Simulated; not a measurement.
# C2H5AlF2: a spread of methods and bases, part 2 of 2

Gaussian basis; the settings change from run to run.

**7. rPW86-PBE/STO-3G**

This run has charge +1, multiplicity 2, D3(BJ) with three-body dispersion.

The input, in.yaml:

```yaml
crystal:
  periodic: [false, false, false]
  atoms:
    - {symbol: C, position_ang: [-0.440963, -0.925585, 0.852766]}
    - {symbol: C, position_ang: [0.324206, 0.337784, 0.458996]}
    - {symbol: Al, position_ang: [0.276641, 0.808493, -1.419709]}
    - {symbol: F, position_ang: [-0.504662, -0.115180, -2.534544]}
    - {symbol: F, position_ang: [1.021186, 2.160429, -1.988511]}
    - {symbol: H, position_ang: [-0.361490, -1.123230, 1.925251]}
    - {symbol: H, position_ang: [-0.064327, -1.807227, 0.329395]}
    - {symbol: H, position_ang: [-1.503836, -0.846824, 0.613462]}
    - {symbol: H, position_ang: [-0.043765, 1.205071, 1.020760]}
    - {symbol: H, position_ang: [1.380109, 0.255170, 0.745033]}
basis:
  gaussian: {orbitals: STO-3G}
total_charge: 1
magnetization: {spin_polarized: true, initial_magnetization: 1}
hamiltonian: {xc: {name: rPW86-PBE}, dispersion: d3bjatm}
output: {forces: true}
```

Command:

```sh
> dft run in.yaml --threads 4 --pin off --events-out ev --progress --plain --max-ram 10444MiB
```

Log, shortened:

```text
Functional definition: rPW86-PBE
  name "rPW86-PBE"
  cite "Murray, Lee & Langreth, J. Chem. Theory Comput. 5, 2754 (2009) doi:10.1021/ct900365q"
  cite "Perdew, Burke & Ernzerhof, Phys. Rev. Lett. 77, 3865 (1996) doi:10.1103/PhysRevLett.77.3865"
  parent pbe
[...]
446 factors; integrals over basis functions are off by at most 8.8e-5 eV
[...]
mean field -14017.16019905 eV, -515.1211361427 hartree, gradient 1.8e-5 eV, S^2 0.752299; 5 other end points of the search recorded, 0 dependent functions left out
[...]
reference -14017.16026443 eV, -515.1211385452 hartree; 24, 23 occupied and 10, 11 virtual orbitals, 446 factors
Total energy: -14017.32655054 eV, -515.1272494472 hartree
Atom 0 at    -0.440963    -0.925585     0.852766 Å, force    -0.316700    -0.069089    -1.341473 eV/Å
Atom 1 at     0.324206     0.337784     0.458996 Å, force     0.140915    -0.217939     1.438781 eV/Å
Atom 2 at     0.276641     0.808493    -1.419709 Å, force    -0.033998    -0.063155     0.042471 eV/Å
Atom 3 at    -0.504662    -0.115180    -2.534544 Å, force    -0.454196    -0.578736    -0.505922 eV/Å
Atom 4 at     1.021186     2.160429    -1.988511 Å, force     0.460394     0.785959    -0.178343 eV/Å
Atom 5 at    -0.361490    -1.123230     1.925251 Å, force     0.244907     0.078751     0.974193 eV/Å
Atom 6 at    -0.064327    -1.807227     0.329395 Å, force     0.373561    -0.613118    -0.160017 eV/Å
Atom 7 at    -1.503836    -0.846824     0.613462 Å, force    -0.721613     0.118902     0.053890 eV/Å
Atom 8 at    -0.043765     1.205071     1.020760 Å, force    -0.527825     0.731728    -0.028060 eV/Å
Atom 9 at     1.380109     0.255170     0.745033 Å, force     0.834557    -0.173305    -0.295521 eV/Å
Dipole moment:     0.074159     0.086520     0.086430 e Å
```

Wall time 2.6 s (4 threads of Arm Neoverse V2, shared host).

Largest force 1.462 eV/Å, ⟨S²⟩ 0.752.

**8. HSE06/STO-3G**

Options: multiplicity 3, atoms shaken by 0.08 Å, density fitting with cc-pVTZ-jkfit.

The input, in.yaml:

```yaml
crystal:
  periodic: [false, false, false]
  atoms:
    - {symbol: C, position_ang: [-0.366071, -0.877946, 0.785815]}
    - {symbol: C, position_ang: [0.340923, 0.395397, 0.634060]}
    - {symbol: Al, position_ang: [0.165855, 0.862985, -1.450064]}
    - {symbol: F, position_ang: [-0.518654, -0.134644, -2.668097]}
    - {symbol: F, position_ang: [1.035964, 2.136458, -2.009040]}
    - {symbol: H, position_ang: [-0.342100, -1.244227, 1.999302]}
    - {symbol: H, position_ang: [-0.138039, -1.840690, 0.328854]}
    - {symbol: H, position_ang: [-1.421400, -0.695554, 0.570683]}
    - {symbol: H, position_ang: [-0.180037, 1.196230, 0.929959]}
    - {symbol: H, position_ang: [1.182348, 0.424002, 0.739338]}
basis:
  gaussian: {orbitals: STO-3G, fitting: {mean_field: cc-pVTZ-jkfit}}
magnetization: {spin_polarized: true, initial_magnetization: 2}
hamiltonian: {xc: {name: HSE06}}
output: {forces: true}
```

The command is unchanged.

Log:

```text
Functional definition: HSE06
  name "HSE06"
  cite "Heyd, Scuseria & Ernzerhof, J. Chem. Phys. 118, 8207 (2003) doi:10.1063/1.1564060"
  cite "Krukau, Vydrov, Izmaylov & Scuseria, J. Chem. Phys. 125, 224106 (2006) doi:10.1063/1.2404663"
  cite "Heyd & Scuseria, J. Chem. Phys. 120, 7274 (2004) doi:10.1063/1.1668634"
  cite "Ernzerhof & Perdew, J. Chem. Phys. 109, 3313 (1998) doi:10.1063/1.476928"
  cite "Perdew, Burke & Ernzerhof, Phys. Rev. Lett. 77, 3865 (1996) doi:10.1103/PhysRevLett.77.3865"
  parent pbe
  parameter a = 0.25
  parameter omega = 0.11/bohr
  # The whole range is PBE's own exchange, as in plane waves. The composition of these papers is wPBEh.
  exchange = pbe_x - a*pbe_x_sr(omega) + a*exact_x_sr(omega)
  correlation = pbe_c
587 factors; integrals over basis functions are off by at most 8.4e-4 eV
587 factors; integrals over basis functions are off by at most 1.8e-7 eV
mean field evaluation 1: about -13981.7957 eV, gradient 1.7e1 eV
mean field evaluation 2: about -13963.1026 eV, gradient 5.7e1 eV
mean field evaluation 4: about -13983.5275 eV, gradient 1.3e1 eV
mean field evaluation 8: about -13984.8501 eV, gradient 3.0e-1 eV
mean field evaluation 16: about -13984.8511 eV, gradient 5.5e-4 eV
mean field evaluation 32: about -13983.8222 eV, gradient 8.4e0 eV
mean field -13984.85108935 eV, -513.9337982610 hartree, gradient 1.8e-5 eV, S^2 2.009997; 4 other end points of the search recorded, 0 dependent functions left out
the calculation of the forces begins
reference -13984.85111062 eV, -513.9337990426 hartree; 25, 23 occupied and 9, 11 virtual orbitals, 587 factors
Total energy: -13984.85111062 eV, -513.9337990426 hartree
Atom 0 at    -0.366071    -0.877946     0.785815 Å, force    -1.759043    -2.087553     5.327881 eV/Å
Atom 1 at     0.340923     0.395397     0.634060 Å, force   -15.466062    -4.956757    -1.888619 eV/Å
Atom 2 at     0.165855     0.862985    -1.450064 Å, force    -3.701782     1.091558    -1.656696 eV/Å
Atom 3 at    -0.518654    -0.134644    -2.668097 Å, force     0.782106    -0.722783    -0.660439 eV/Å
Atom 4 at     1.035964     2.136458    -2.009040 Å, force     1.789886     0.764504    -0.755302 eV/Å
Atom 5 at    -0.342100    -1.244227     1.999302 Å, force    -0.236082     1.396158    -3.601144 eV/Å
Atom 6 at    -0.138039    -1.840690     0.328854 Å, force     1.106587     0.247696    -1.019907 eV/Å
Atom 7 at    -1.421400    -0.695554     0.570683 Å, force    -0.447544    -0.156873     0.082646 eV/Å
Atom 8 at    -0.180037     1.196230     0.929959 Å, force    -2.398658     3.737497     1.427722 eV/Å
Atom 9 at     1.182348     0.424002     0.739338 Å, force    20.330592     0.686552     2.743858 eV/Å
Dipole moment:     0.084876    -0.149968     0.202222 e Å
```

Run time: 1.2 s. Hardware: 4 threads of Arm Neoverse V2, shared host.

Largest force 20.526 eV/Å, dipole 1.28 D, ⟨S²⟩ 2.010.

**9. B3LYP/aug-cc-pVDZ**

Set apart from the defaults: charge +1, multiplicity 2, the search for lower states set to full.

The input, in.yaml:

```yaml
crystal:
  periodic: [false, false, false]
  atoms:
    - {symbol: C, position_ang: [-0.440963, -0.925585, 0.852766]}
    - {symbol: C, position_ang: [0.324206, 0.337784, 0.458996]}
    - {symbol: Al, position_ang: [0.276641, 0.808493, -1.419709]}
    - {symbol: F, position_ang: [-0.504662, -0.115180, -2.534544]}
    - {symbol: F, position_ang: [1.021186, 2.160429, -1.988511]}
    - {symbol: H, position_ang: [-0.361490, -1.123230, 1.925251]}
    - {symbol: H, position_ang: [-0.064327, -1.807227, 0.329395]}
    - {symbol: H, position_ang: [-1.503836, -0.846824, 0.613462]}
    - {symbol: H, position_ang: [-0.043765, 1.205071, 1.020760]}
    - {symbol: H, position_ang: [1.380109, 0.255170, 0.745033]}
basis:
  gaussian: {orbitals: aug-cc-pVDZ}
total_charge: 1
magnetization: {spin_polarized: true, initial_magnetization: 1}
hamiltonian: {xc: {name: B3LYP}}
scf: {lower_state_search: full}
output: {forces: true}
```

Same command.

Log, shortened:

```text
Functional definition: B3LYP
  name "B3LYP"
  cite "Stephens, Devlin, Chabalowski & Frisch, J. Phys. Chem. 98, 11623 (1994) doi:10.1021/j100096a001"
  cite "Becke, Phys. Rev. A 38, 3098 (1988) doi:10.1103/PhysRevA.38.3098"
  cite "Lee, Yang & Parr, Phys. Rev. B 37, 785 (1988) doi:10.1103/PhysRevB.37.785"
  cite "Vosko, Wilk & Nusair, Can. J. Phys. 58, 1200 (1980) doi:10.1139/p80-159"
[...]
1586 factors; integrals over basis functions are off by at most 9.7e-4 eV
[...]
mean field -14181.20679265 eV, -521.1497372628 hartree, gradient 7.3e-5 eV, S^2 0.753093; 5 other end points of the search recorded, 0 dependent functions left out
[...]
reference -14181.20709329 eV, -521.1497483111 hartree; 24, 23 occupied and 140, 141 virtual orbitals, 1586 factors
Total energy: -14181.20709329 eV, -521.1497483111 hartree
Atom 0 at    -0.440963    -0.925585     0.852766 Å, force     0.061383     0.996889    -3.050201 eV/Å
Atom 1 at     0.324206     0.337784     0.458996 Å, force    -0.509029    -2.173267     4.871098 eV/Å
Atom 2 at     0.276641     0.808493    -1.419709 Å, force     0.037861     0.848399    -2.767172 eV/Å
Atom 3 at    -0.504662    -0.115180    -2.534544 Å, force    -0.175271    -0.411607     0.464972 eV/Å
Atom 4 at     1.021186     2.160429    -1.988511 Å, force     0.180528     0.126163     0.562656 eV/Å
Atom 5 at    -0.361490    -1.123230     1.925251 Å, force     0.289544     0.123603     1.045710 eV/Å
Atom 6 at    -0.064327    -1.807227     0.329395 Å, force     0.315532    -0.398737     0.210296 eV/Å
Atom 7 at    -1.503836    -0.846824     0.613462 Å, force    -0.410203     0.086513     0.352732 eV/Å
Atom 8 at    -0.043765     1.205071     1.020760 Å, force    -0.561289     0.843165    -0.714389 eV/Å
Atom 9 at     1.380109     0.255170     0.745033 Å, force     0.770943    -0.041123    -0.975702 eV/Å
Dipole moment:    -0.032572    -0.467261     1.449809 e Å
```

It took 14 s on 4 threads of Arm Neoverse V2, shared host; peak memory 0.73 GiB.

Largest force 5.358 eV/Å, ⟨S²⟩ 0.753.

**10. LC-wPBE/def2-mTZVP**

This run has multiplicity 3, high accuracy.

in.yaml, as its differences from that of step 9:

```diff
@@ -14,7 +14,6 @@
 basis:
-  gaussian: {orbitals: aug-cc-pVDZ}
-total_charge: 1
-magnetization: {spin_polarized: true, initial_magnetization: 1}
-hamiltonian: {xc: {name: B3LYP}}
-scf: {lower_state_search: full}
+  gaussian: {orbitals: def2-mTZVP}
+magnetization: {spin_polarized: true, initial_magnetization: 2}
+hamiltonian: {xc: {name: LC-wPBE}}
+accuracy: high
 output: {forces: true}
```

Launched as before.

Log, shortened:

```text
Functional definition: LC-wPBE
  name "LC-wPBE"
  cite "Vydrov & Scuseria, J. Chem. Phys. 125, 234109 (2006) doi:10.1063/1.2409292"
  cite "Heyd & Scuseria, J. Chem. Phys. 120, 7274 (2004) doi:10.1063/1.1668634"
  cite "Ernzerhof & Perdew, J. Chem. Phys. 109, 3313 (1998) doi:10.1063/1.476928"
  cite "Perdew, Burke & Ernzerhof, Phys. Rev. Lett. 77, 3865 (1996) doi:10.1103/PhysRevLett.77.3865"
  parent pbe
[...]
2321 factors; integrals over basis functions are off by at most 1.5e-8 eV
628 factors; integrals over basis functions are off by at most 8.7e-9 eV
[...]
mean field -14180.51785908 eV, -521.1244194209 hartree, gradient 1.8e-8 eV, S^2 2.005897; 2 other end points of the search recorded, 0 dependent functions left out
[...]
reference -14180.51785908 eV, -521.1244194209 hartree; 25, 23 occupied and 88, 90 virtual orbitals, 2321 factors
Total energy: -14180.51785908 eV, -521.1244194209 hartree
Atom 0 at    -0.440963    -0.925585     0.852766 Å, force    -0.018882     0.471552    -1.986142 eV/Å
Atom 1 at     0.324206     0.337784     0.458996 Å, force     0.237151    -2.715282     7.459613 eV/Å
Atom 2 at     0.276641     0.808493    -1.419709 Å, force    -2.091011     2.101077    -3.403225 eV/Å
Atom 3 at    -0.504662    -0.115180    -2.534544 Å, force     0.128205    -1.202081    -0.337388 eV/Å
Atom 4 at     1.021186     2.160429    -1.988511 Å, force     1.123236     0.342277     0.200776 eV/Å
Atom 5 at    -0.361490    -1.123230     1.925251 Å, force     0.266024     0.378906     0.153641 eV/Å
Atom 6 at    -0.064327    -1.807227     0.329395 Å, force     0.081475     0.007105     0.120223 eV/Å
Atom 7 at    -1.503836    -0.846824     0.613462 Å, force     0.023593     0.127926     0.084626 eV/Å
Atom 8 at    -0.043765     1.205071     1.020760 Å, force    -0.477186     0.582998    -1.219920 eV/Å
Atom 9 at     1.380109     0.255170     0.745033 Å, force     0.727396    -0.094479    -1.072204 eV/Å
Dipole moment:     0.266891    -0.660436     1.347963 e Å
```

It took 18 s on 4 threads of Arm Neoverse V2, shared host; peak memory 0.54 GiB.

Largest force 7.942 eV/Å, dipole 7.32 D, ⟨S²⟩ 2.006.

**11. All runs side by side**

```csv
level,charge,multiplicity,geometry,functions,energy (eV),time
SPW92/def2-TZVPP,0,1,shaken,236,-14110.471,1.2 s
B97/ANO-RCC-VTZP,0,1,relaxed,224,-14208.756,9.5 s
SVWN5/def2-TZVPP,0,1,relaxed,236,-14110.905,1.1 s
wPBEh/def2-SVPD,-1,2,relaxed,150,-14173.059,4.8 s
wB97M-V/6-31G,0,1,"scaled, point charge",59,-14182.399,3.5 s
rPW86-PBE/STO-3G,1,2,relaxed,34,-14017.327,2.6 s
HSE06/STO-3G,0,3,shaken,34,-13984.851,1.2 s
B3LYP/aug-cc-pVDZ,1,2,relaxed,164,-14181.207,14 s
LC-wPBE/def2-mTZVP,0,3,relaxed,113,-14180.518,18 s
```

**12. Summary of results**

What follows sums up all 2 parts.

```
                                         quantity                     value
                                             runs                         9
                                         quickest   SVWN5/def2-TZVPP, 1.1 s
                                          slowest  LC-wPBE/def2-mTZVP, 18 s
spread of total energies, same state and geometry                   97.9 eV
                  dipole, same state and geometry            2.41 to 2.44 D
```

LC-wPBE/def2-mTZVP took 15 times as long as SVWN5/def2-TZVPP. The jobs differ in tasks and options as well as level. Some of these runs are scalar-relativistic and others not, which shifts the totals of all-electron atoms past neon by eV; core potentials, where a basis has them, take the core out of the total altogether. At the PBE0-D4/def2-TZVP geometry and in the same state, runs without warnings or point charges leave forces up to 0.55 eV/Å (SVWN5/def2-TZVPP).
